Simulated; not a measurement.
# SnSe: rattled cells

This session takes SnSe and sets out to see what random moves of the atoms cost.

Program: an electronic-structure code. Level of theory: DFT r2SCAN, scalar-relativistic, plane waves, PAW. These are calculated values, not measurements.

**1. The structure to begin with**

Symmetry: P4/nmm, No. 129, tetragonal system. The conventional cell has a = 4.285 Å, b = 4.285 Å, c = 10.991 Å, α = 90.00°, β = 90.00°, γ = 90.00°. Sn (site symmetry 4mm) is surrounded by 5 Se at 2.68 to 3.03 Å. Se (site symmetry 4mm) is surrounded by 5 Sn at 2.68 to 3.03 Å.

Coordinates:

```xyz
4
Lattice="4.2853 0.0000 0.0000 0.0000 4.2853 0.0000 0.0000 0.0000 10.9907" Properties=species:S:1:pos:R:3 pbc="T T T"
Sn    2.1427    0.0000    4.0911
Sn    0.0000    2.1427    6.8996
Se    2.1427    0.0000    6.7707
Se    0.0000    2.1427    4.2200
```

It goes back to an entry of the Materials Project, which need not be the stable form.

The cell is taken as given, not relaxed at this level.

**2. The reference cell**

The reference gives a free energy of -23035.0007 eV, pressure 0.00 GPa, largest force 0.014 eV/Å and gap on the mesh 1.78 eV. It was computed beforehand with the settings of the runs below.

**3. The scan: rattled cells**

All atoms are moved at random with no net shift, in some cells together with a random strain.

**4. Point rms move = 0.393 Å**

input.yaml

```yaml
crystal:
  lattice:
    - [4.2373666595, -0.047160964, -0.0273948063]
    - [-0.047160964, 4.2744363259, -0.0503369437]
    - [-0.0702601813, -0.1291004857, 11.0583233193]
  atoms:
    - { symbol: Sn, position: [0.4310430908, 0.0470544979, 0.3344836628] }
    - { symbol: Sn, position: [0.0466788495, 0.5403028991, 0.6199543671] }
    - { symbol: Se, position: [0.5259333632, -0.0267912669, 0.6481729396] }
    - { symbol: Se, position: [-0.0036553035, 0.4394338699, 0.3973890304] }
basis:
  ecutwfc: 500
kpoints:
  mp_grid: { grid: [6, 6, 4] }
hamiltonian:
  xc: r2scan
scf:
  occupations: { method: gaussian, width: 0.05 }
output:
  forces: true
  stress: true
  eigenvalues: true
```

The run is started by

```bash
dft run input.yaml --threads 2 --pin off --max-ram 5120MiB --backend cpu --events-out ev --progress --plain --runs-dir out
```

Output (excerpt; [...] marks lines left out):

```text
Warning: RAYON_NUM_THREADS=2 ignored (pool sized by the plan → 2); use --threads N
[...]
Pseudopotentials: kind: paw
Pseudopotential: Sn, paw, valence charge 14, recommended cutoff 500 eV (meta_gga), Sn.paw
Pseudopotential: Se, paw, valence charge 16, recommended cutoff 500 eV (meta_gga), Se.paw
Functional definition: r2SCAN
[...]
Crystal: 4 atoms, lattice volume = 200.232 Å³
Basis set: ecut = 500 eV, 5091 PW (Γ), exchange–correlation on 128×128×324 points (64 copies of the dense FFT grid, shifted against one another)
Bands: 36, of which v1, the nominal top of the filled ones, is band 30 counted from 1 (29 counted from 0)
Symmetry: 1 space group operations
Space group: P1 (ITA 1), of the structure as read, at distance tolerance 5.9e-5 Å
k-points: 76 of 144 (time reversal used)
[...]
SCF iter   1: F=—  HF=-23034.035736 eV  |F-HF|=—  |Δ(HF+E_count)|=         —  Δρ=6.84e-3  dr2=7.38e-1  dr2_τ=1.11e-2  ethr=1.77e-3  ⟨swp⟩=7.6  Hψ=11853  notcnv=0  defer=1
[...]
SCF iter   9: F=-23033.959715 eV  HF=-23033.959715 eV  |F-HF|=2.32e-9  |Δ(HF+E_count)|=   1.38e-7  Δρ=2.47e-6  dr2=2.36e-8  dr2_τ=5.83e-10  ethr=1.67e-10  ⟨swp⟩=11.7  Hψ=12123  notcnv=0
[...]
SCF converged after 9 iterations
Free energy (F): -23033.959715 eV
[...]
E sigma→0 (E₀):  -23033.958630 eV
Entropy (-TS):   -0.002169 eV (-0.542 meV/atom)
Fermi energy:    3.321213 eV
[...]
--- Forces (eV/Å), atoms counted from 1 ---
  atom   1  Sn     0.44856165    -0.37034496     0.66995280
  atom   2  Sn    -0.10516091     0.03359880     2.35570436
  atom   3  Se     0.09299372     0.02023269    -0.94441662
  atom   4  Se    -0.43642964     0.31648868    -2.08128389
[...]
--- Stress (GPa, compression-positive) ---
       -0.622732       0.023188      -0.246641
        0.023188      -0.006037       0.316347
       -0.246641       0.316347       2.111059
  P = ⅓ Tr σ = 0.4941 GPa (4.941 kbar)
--- Band table (eV; the first three rows and the last of 76) ---
[...]
```

Run time: 56 s. Hardware: 2 threads of Arm Neoverse V1, shared host; peak memory 0.99 GiB.

**5. rms move = 0.099 Å**

input.yaml

```yaml
crystal:
  lattice:
    - [4.2853274191, 0.0, 0.0]
    - [0.0, 4.2853274191, 0.0]
    - [0.0, 0.0, 10.99069213]
  atoms:
    - { symbol: Sn, position: [0.507591807, 0.0115109638, 0.375412518] }
    - { symbol: Sn, position: [-0.0157278055, 0.4959519069, 0.6202529732] }
    - { symbol: Se, position: [0.4957157772, -0.0005869159, 0.6268086523] }
    - { symbol: Se, position: [0.0124202212, 0.4931240452, 0.3775258566] }
basis:
  ecutwfc: 500
kpoints:
  mp_grid: { grid: [6, 6, 4] }
hamiltonian:
  xc: r2scan
scf:
  occupations: { method: gaussian, width: 0.05 }
output:
  forces: true
  stress: true
  eigenvalues: true
  write_density: true
  write_potential: true
  elf: true
  volumetric_format: npy
```

The run is started by

```bash
dft run input.yaml --threads 2 --pin off --max-ram 5120MiB --backend cpu --events-out ev --progress --plain --runs-dir out
```

Output (excerpt; [...] marks lines left out):

```text
Warning: RAYON_NUM_THREADS=2 ignored (pool sized by the plan → 2); use --threads N
[...]
[... 4 set-up lines as earlier in the session ...]
[...]
Crystal: 4 atoms, lattice volume = 201.833 Å³
Basis set: ecut = 500 eV, 5113 PW (Γ), exchange–correlation on 128×128×324 points (64 copies of the dense FFT grid, shifted against one another)
Bands: 36, of which v1, the nominal top of the filled ones, is band 30 counted from 1 (29 counted from 0)
[... 2 set-up lines as earlier in the session ...]
k-points: 76 of 144 (time reversal used)
[...]
SCF iter   1: F=—  HF=-23034.946544 eV  |F-HF|=—  |Δ(HF+E_count)|=         —  Δρ=3.83e-3  dr2=4.91e-2  dr2_τ=7.03e-3  ethr=1.77e-3  ⟨swp⟩=7.5  Hψ=11594  notcnv=0
[...]
SCF iter   8: F=-23034.959937 eV  HF=-23034.959937 eV  |F-HF|=5.90e-8  |Δ(HF+E_count)|=   5.01e-7  Δρ=4.06e-6  dr2=3.66e-8  dr2_τ=5.43e-10  ethr=1.67e-10  ⟨swp⟩=15.5  Hψ=23604  notcnv=0
[...]
WARN: The output density's exchange-correlation potential varies sharply where the density is thin. Do not read a vacuum level from v_tot or v_xc, or from such a field of the output density. On a cell that repeats whose density bears no net charge and no dipole along the vacuum's axis use [...]
SCF converged after 8 iterations
Free energy (F): -23034.959937 eV
[...]
E sigma→0 (E₀):  -23034.959937 eV
Fermi energy:    3.289685 eV
[...]
--- Forces (eV/Å), atoms counted from 1 ---
  atom   1  Sn    -0.04753105     0.00187737     0.32431463
  atom   2  Sn     0.01032540     0.02763321     0.28546310
  atom   3  Se     0.10684522    -0.03622733    -0.53717740
  atom   4  Se    -0.06963054     0.00671012    -0.07259516
[...]
--- Stress (GPa, compression-positive) ---
        0.078645      -0.006856       0.255081
       -0.006856       0.103629      -0.020326
        0.255081      -0.020325      -0.572608
  P = ⅓ Tr σ = -0.1301 GPa (-1.301 kbar)
--- Band table (eV; the first three rows and the last of 76) ---
[...]
```

It took 76 s on 2 threads of Arm Neoverse V1, shared host; peak memory 1.1 GiB.

Density in a lattice plane of the grid's cell (edges 4.29 and 10.99 Å, at 0.012 of the third edge), which holds Sn and Se.

Values in e/Å³, 12 rows by 6 columns:
```
0.00 0.00 0.00 0.00 0.00 0.00
0.00 0.00 0.00 0.00 0.00 0.00
0.01 0.03 0.09 0.17 0.09 0.02
0.04 0.14 1.01 9.68 0.89 0.13
0.05 0.14 0.89 6.90 0.79 0.13
0.03 0.05 0.19 0.36 0.20 0.05
0.05 0.09 0.89 6.22 1.17 0.10
0.04 0.10 0.92 6.11 1.19 0.11
0.01 0.02 0.08 0.16 0.09 0.03
0.00 0.00 0.01 0.01 0.01 0.00
0.00 0.00 0.00 0.00 0.00 0.00
0.00 0.00 0.00 0.01 0.00 0.00
```
Columns run along the first of these edges and rows up along the second, over one cell in 6 and 12 even steps from the bottom left corner. Atoms in the plane (fractional): Sn at (0.51, 0.38), Se at (0.50, 0.63).

ELF in the same plane.

Values, 12 rows by 6 columns:
```
0.00 0.00 0.00 0.01 0.00 0.00
0.00 0.01 0.10 0.22 0.10 0.01
0.01 0.12 0.65 0.77 0.64 0.11
0.04 0.48 0.81 0.55 0.80 0.44
0.05 0.48 0.76 0.51 0.75 0.43
0.02 0.10 0.44 0.55 0.43 0.10
0.05 0.15 0.31 0.06 0.30 0.18
0.05 0.23 0.37 0.07 0.35 0.28
0.01 0.10 0.67 0.71 0.70 0.14
0.00 0.01 0.26 0.60 0.31 0.01
0.00 0.00 0.01 0.03 0.01 0.00
0.00 0.00 0.00 0.00 0.00 0.00
```
Columns run along the first of these edges and rows up along the second, over one cell in 6 and 12 even steps from the bottom left corner. Atoms in the plane (fractional): Sn at (0.51, 0.38), Se at (0.50, 0.63).

Both are smooth fields of the valence electrons: close to the nuclei they are not physical.

The highest ELF values outside the cores: 0.84 beside Se, off the lines to its neighbours, 0.9 Å from Se; 0.82 outside the outer layer, 1.7 Å from Sn; 0.79 in the shell around Se, 0.8 Å from Se.

**6. At rms move = 0.222 Å**

input.yaml

```yaml
crystal:
  lattice:
    - [4.1561912382, 0.2082960436, -0.1754160882]
    - [0.2082960436, 4.3008628619, 0.0399705411]
    - [-0.4498942627, 0.1025134998, 10.4416941576]
  atoms:
    - { symbol: Sn, position: [0.494905683, 0.0167661403, 0.3828211325] }
    - { symbol: Sn, position: [0.0041899095, 0.5094138289, 0.64640642] }
    - { symbol: Se, position: [0.5083454011, 0.0229805435, 0.6119496208] }
    - { symbol: Se, position: [-0.0074409936, 0.4508394874, 0.3588228268] }
basis:
  ecutwfc: 500
kpoints:
  mp_grid: { grid: [6, 6, 4] }
hamiltonian:
  xc: r2scan
scf:
  occupations: { method: gaussian, width: 0.05 }
output:
  forces: true
  stress: true
  eigenvalues: true
```

The run is started by

```bash
dft run input.yaml --threads 2 --pin off --max-ram 5120MiB --backend cpu --events-out ev --progress --plain --runs-dir out
```

Output (excerpt; [...] marks lines left out):

```text
Warning: RAYON_NUM_THREADS=2 ignored (pool sized by the plan → 2); use --threads N
[...]
[... 4 set-up lines as earlier in the session ...]
[...]
Crystal: 4 atoms, lattice volume = 185.830 Å³
Basis set: ecut = 500 eV, 4725 PW (Γ), exchange–correlation on 128×128×320 points (64 copies of the dense FFT grid, shifted against one another)
Bands: 36, of which v1, the nominal top of the filled ones, is band 30 counted from 1 (29 counted from 0)
[... 1 set-up line as earlier in the session ...]
Space group: P1 (ITA 1), of the structure as read, at distance tolerance 5.7e-5 Å
k-points: 76 of 144 (time reversal used)
[...]
SCF iter   1: F=—  HF=-23034.020693 eV  |F-HF|=—  |Δ(HF+E_count)|=         —  Δρ=5.69e-3  dr2=3.08e-1  dr2_τ=1.23e-2  ethr=1.77e-3  ⟨swp⟩=7.8  Hψ=11952  notcnv=0  defer=3
[...]
SCF iter   8: F=-23034.001796 eV  HF=-23034.001796 eV  |F-HF|=2.39e-8  |Δ(HF+E_count)|=   2.94e-6  Δρ=4.93e-6  dr2=7.74e-8  dr2_τ=2.15e-9  ethr=1.67e-10  ⟨swp⟩=8.2  Hψ=13202  notcnv=0
[...]
SCF converged after 8 iterations
Free energy (F): -23034.001796 eV
[...]
E sigma→0 (E₀):  -23034.001796 eV
Entropy (-TS):   -0.000000 eV (-0.000 meV/atom)
Fermi energy:    4.039210 eV
[...]
--- Forces (eV/Å), atoms counted from 1 ---
  atom   1  Sn     0.33549165    -0.32477946    -3.43893653
  atom   2  Sn    -0.09543227     0.05352307    -0.82038320
  atom   3  Se     0.34191808    -0.38112351     3.25151594
  atom   4  Se    -0.58196673     0.65234594     1.00780177
[...]
--- Stress (GPa, compression-positive) ---
        2.356182      -3.503544       0.461304
       -3.503544       1.779765      -0.628247
        0.461304      -0.628247       4.468412
  P = ⅓ Tr σ = 2.8681 GPa (28.681 kbar)
--- Band table (eV; the first three rows and the last of 76) ---
[...]
```

It took 52 s on 2 threads of Arm Neoverse V1, shared host; peak memory 0.94 GiB.

**7. Point rms move = 0.451 Å**

input.yaml

```yaml
crystal:
  lattice:
    - [4.2440731243, 0.0178226336, 0.0139478404]
    - [0.0178226336, 4.2682782055, -0.0335728888]
    - [0.0357723937, -0.0861052724, 10.9970432011]
  atoms:
    - { symbol: Sn, position: [0.5285480309, 0.0532290435, 0.3927407687] }
    - { symbol: Sn, position: [0.0768824868, 0.3970954979, 0.6024776495] }
    - { symbol: Se, position: [0.454543025, 0.0411043964, 0.6454231859] }
    - { symbol: Se, position: [-0.0599735426, 0.5085710622, 0.3593583958] }
basis:
  ecutwfc: 500
kpoints:
  mp_grid: { grid: [6, 6, 4] }
hamiltonian:
  xc: r2scan
scf:
  occupations: { method: gaussian, width: 0.05 }
output:
  forces: true
  stress: true
  eigenvalues: true
```

The run is started by

```bash
dft run input.yaml --threads 2 --pin off --max-ram 5120MiB --backend cpu --events-out ev --progress --plain --runs-dir out
```

Output (excerpt; [...] marks lines left out):

```text
Warning: RAYON_NUM_THREADS=2 ignored (pool sized by the plan → 2); use --threads N
[...]
[... 4 set-up lines as earlier in the session ...]
[...]
Crystal: 4 atoms, lattice volume = 199.192 Å³
Basis set: ecut = 500 eV, 5053 PW (Γ), exchange–correlation on 128×128×324 points (64 copies of the dense FFT grid, shifted against one another)
Bands: 36, of which v1, the nominal top of the filled ones, is band 30 counted from 1 (29 counted from 0)
[... 1 set-up line as earlier in the session ...]
Space group: P1 (ITA 1), of the structure as read, at distance tolerance 5.8e-5 Å
k-points: 76 of 144 (time reversal used)
[...]
SCF iter   1: F=—  HF=-23033.394740 eV  |F-HF|=—  |Δ(HF+E_count)|=         —  Δρ=3.53e-3  dr2=3.95e-2  dr2_τ=1.38e-2  ethr=1.77e-3  ⟨swp⟩=7.7  Hψ=12821  notcnv=0
[...]
SCF iter   8: F=-23033.424344 eV  HF=-23033.424344 eV  |F-HF|=5.12e-8  |Δ(HF+E_count)|=   1.48e-6  Δρ=3.42e-6  dr2=3.52e-8  dr2_τ=8.93e-10  ethr=1.67e-10  ⟨swp⟩=9.4  Hψ=11619  notcnv=0
[...]
SCF converged after 8 iterations
Free energy (F): -23033.424344 eV
[...]
E sigma→0 (E₀):  -23033.424344 eV
Fermi energy:    3.388166 eV
[...]
--- Forces (eV/Å), atoms counted from 1 ---
  atom   1  Sn    -0.23267428    -0.67200457    -0.72035326
  atom   2  Sn    -4.05678272     4.25076055     0.24263733
  atom   3  Se     3.79332309    -3.70847731     0.43767656
  atom   4  Se     0.49609186     0.12971674     0.04006628
[...]
--- Stress (GPa, compression-positive) ---
        7.091361      -4.032597       0.861075
       -4.032596       5.859017      -0.500630
        0.861076      -0.500629       1.420284
  P = ⅓ Tr σ = 4.7902 GPa (47.902 kbar)
--- Band table (eV; the first three rows and the last of 76) ---
[...]
```

Run time: 58 s. Hardware: 2 threads of Arm Neoverse V1, shared host; peak memory 0.99 GiB.

**8. At rms move = 0.212 Å**

input.yaml

```yaml
crystal:
  lattice:
    - [4.3332341301, 0.0221538381, 0.0509841643]
    - [0.0221538381, 4.2562094084, -0.0182466371]
    - [0.1307604295, -0.0467976308, 11.0862985219]
  atoms:
    - { symbol: Sn, position: [0.4231584926, -0.011998812, 0.371957533] }
    - { symbol: Sn, position: [0.021267858, 0.4739557326, 0.629535476] }
    - { symbol: Se, position: [0.5316859739, 0.0131542104, 0.6113803303] }
    - { symbol: Se, position: [0.0238876755, 0.524888869, 0.3871266607] }
basis:
  ecutwfc: 500
kpoints:
  mp_grid: { grid: [6, 6, 4] }
hamiltonian:
  xc: r2scan
scf:
  occupations: { method: gaussian, width: 0.05 }
output:
  forces: true
  stress: true
  eigenvalues: true
```

The run is started by

```bash
dft run input.yaml --threads 2 --pin off --max-ram 5120MiB --backend cpu --events-out ev --progress --plain --runs-dir out
```

Output (excerpt; [...] marks lines left out):

```text
[...]
SCF converged after 8 iterations
Free energy (F): -23034.908165 eV
[...]
E sigma→0 (E₀):  -23034.908165 eV
Fermi energy:    3.010863 eV
[...]
--- Forces (eV/Å), atoms counted from 1 ---
  atom   1  Sn     0.78928365     0.33354980    -0.23495071
  atom   2  Sn    -0.16804879    -0.04516003     0.00302188
  atom   3  Se    -0.09552620     0.12334805     0.07879520
  atom   4  Se    -0.52570238    -0.41174121     0.15311466
[...]
--- Stress (GPa, compression-positive) ---
        0.914092       0.327251      -0.634496
        0.327251       1.107220       0.100287
       -0.634496       0.100287       0.180740
  P = ⅓ Tr σ = 0.7340 GPa (7.340 kbar)
--- Band table (eV; the first three rows and the last of 76) ---
[...]
```

Wall time 53 s (2 threads of Arm Neoverse V1, shared host); peak memory 0.99 GiB.

**9. Results of the scan**

The scan, with free energies counted from the undisturbed cell:

| rms move (Å) | ΔE (meV/atom) | largest force (eV/Å) | shortest distance (Å) | pressure (GPa) | gap on the mesh (eV) |
| --- | --- | --- | --- | --- | --- |
| 0.000 | 0.0 | 0.01 | 2.68 | 0.0 | 1.78 |
| 0.099 | 10.2 | 0.55 | 2.67 | -0.1 | 1.49 |
| 0.212 | 23.1 | 0.89 | 2.64 | 0.7 | 1.59 |
| 0.222 | 249.7 | 3.47 | 2.39 | 2.9 | 0.30 |
| 0.393 | 260.2 | 2.36 | 2.50 | 0.5 | 0.00 |
| 0.451 | 394.1 | 5.88 | 2.26 | 4.8 | 0.84 |

Where the gap reads zero, the mesh chosen for the insulator is on the coarse side.

**10. Summary of results**

```
      quantity                                     value
costliest cell  394.1 meV/atom at an rms move of 0.451 Å
```

In words: The cost runs from 10.2 to 394.1 meV/atom. Energy over the square of the rms move lies between 0.5 and 5.0 eV/Å² per atom; a harmonic solid under isotropic random moves would keep it roughly constant, while strain and close contacts change it. The gap on the mesh, 1.78 eV at the start, reads zero at rms move = 0.393. The cell holds empty space of several Å, a single layer or slab in vacuum, so volume, pressure and the long edge depend on that space.

Spin-orbit coupling is left out, though the cell holds Sn; it can move the gap.
